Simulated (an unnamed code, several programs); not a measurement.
K₃P (started from an entry of an open crystallographic database), relaxed with PBE in the unnamed code (plane waves, PAW): the symmetry is P6_3/mmc (No. 194, hexagonal); conventional cell a = 5.733 Å, c = 10.143 Å, 36.09 Å³ an atom. The cell was then scaled with its shape and fractional coordinates held, which makes it stiffer than a relaxed compression. Calculated for a static, non-magnetic cell.

```csv
V (Å³/atom),E (meV/atom)
33.929,6.53
36.094,0.00
37.177,1.35
38.260,5.18
```

Problem. Pass a cubic E = c₀ + c₁u + c₂u² + c₃u³, with u = V − 36.365 Å³, through these points.

Solution. c₀ = 0.08, c₁ = +0.627, c₂ = 1.201, c₃ = -0.0589 (meV and Å³).

Problem. Where is the minimum, and what bulk modulus follows?

Solution. dE/du = 0 at u = -0.256, so V₀ = 36.11 Å³. B = V₀ d²E/dV² = 36.11 × (2c₂ + 6c₃u) = 36.11 × 2.492 = 90 meV/Å³, and 1 meV/Å³ is 0.16022 GPa: 14 GPa. A third-order Birch-Murnaghan fit to all five points gives 36.11 Å³ and 14 GPa.

Problem. Predict the energy and the pressure at the withheld volume, 35.011 Å³.

Solution. With u = -1.354: E ≈ 1.58 meV and P = −dE/dV ≈ +0.47 GPa. The run gives 1.56 meV and, from its stress, +0.47 GPa.

Timing: 5 of the runs behind this (PBE single point; inputs of 8 atoms) needed 4.6 to 5.1 s of wall time each (median 4.9 s), on 2 threads of Arm Neoverse V1. Launch command: `dft run input.yaml --threads 2 --pin off --max-ram 3686MiB --backend cpu --events-out ev --progress --plain --runs-dir out`. The hosts were shared, and the unnamed code was a development build.
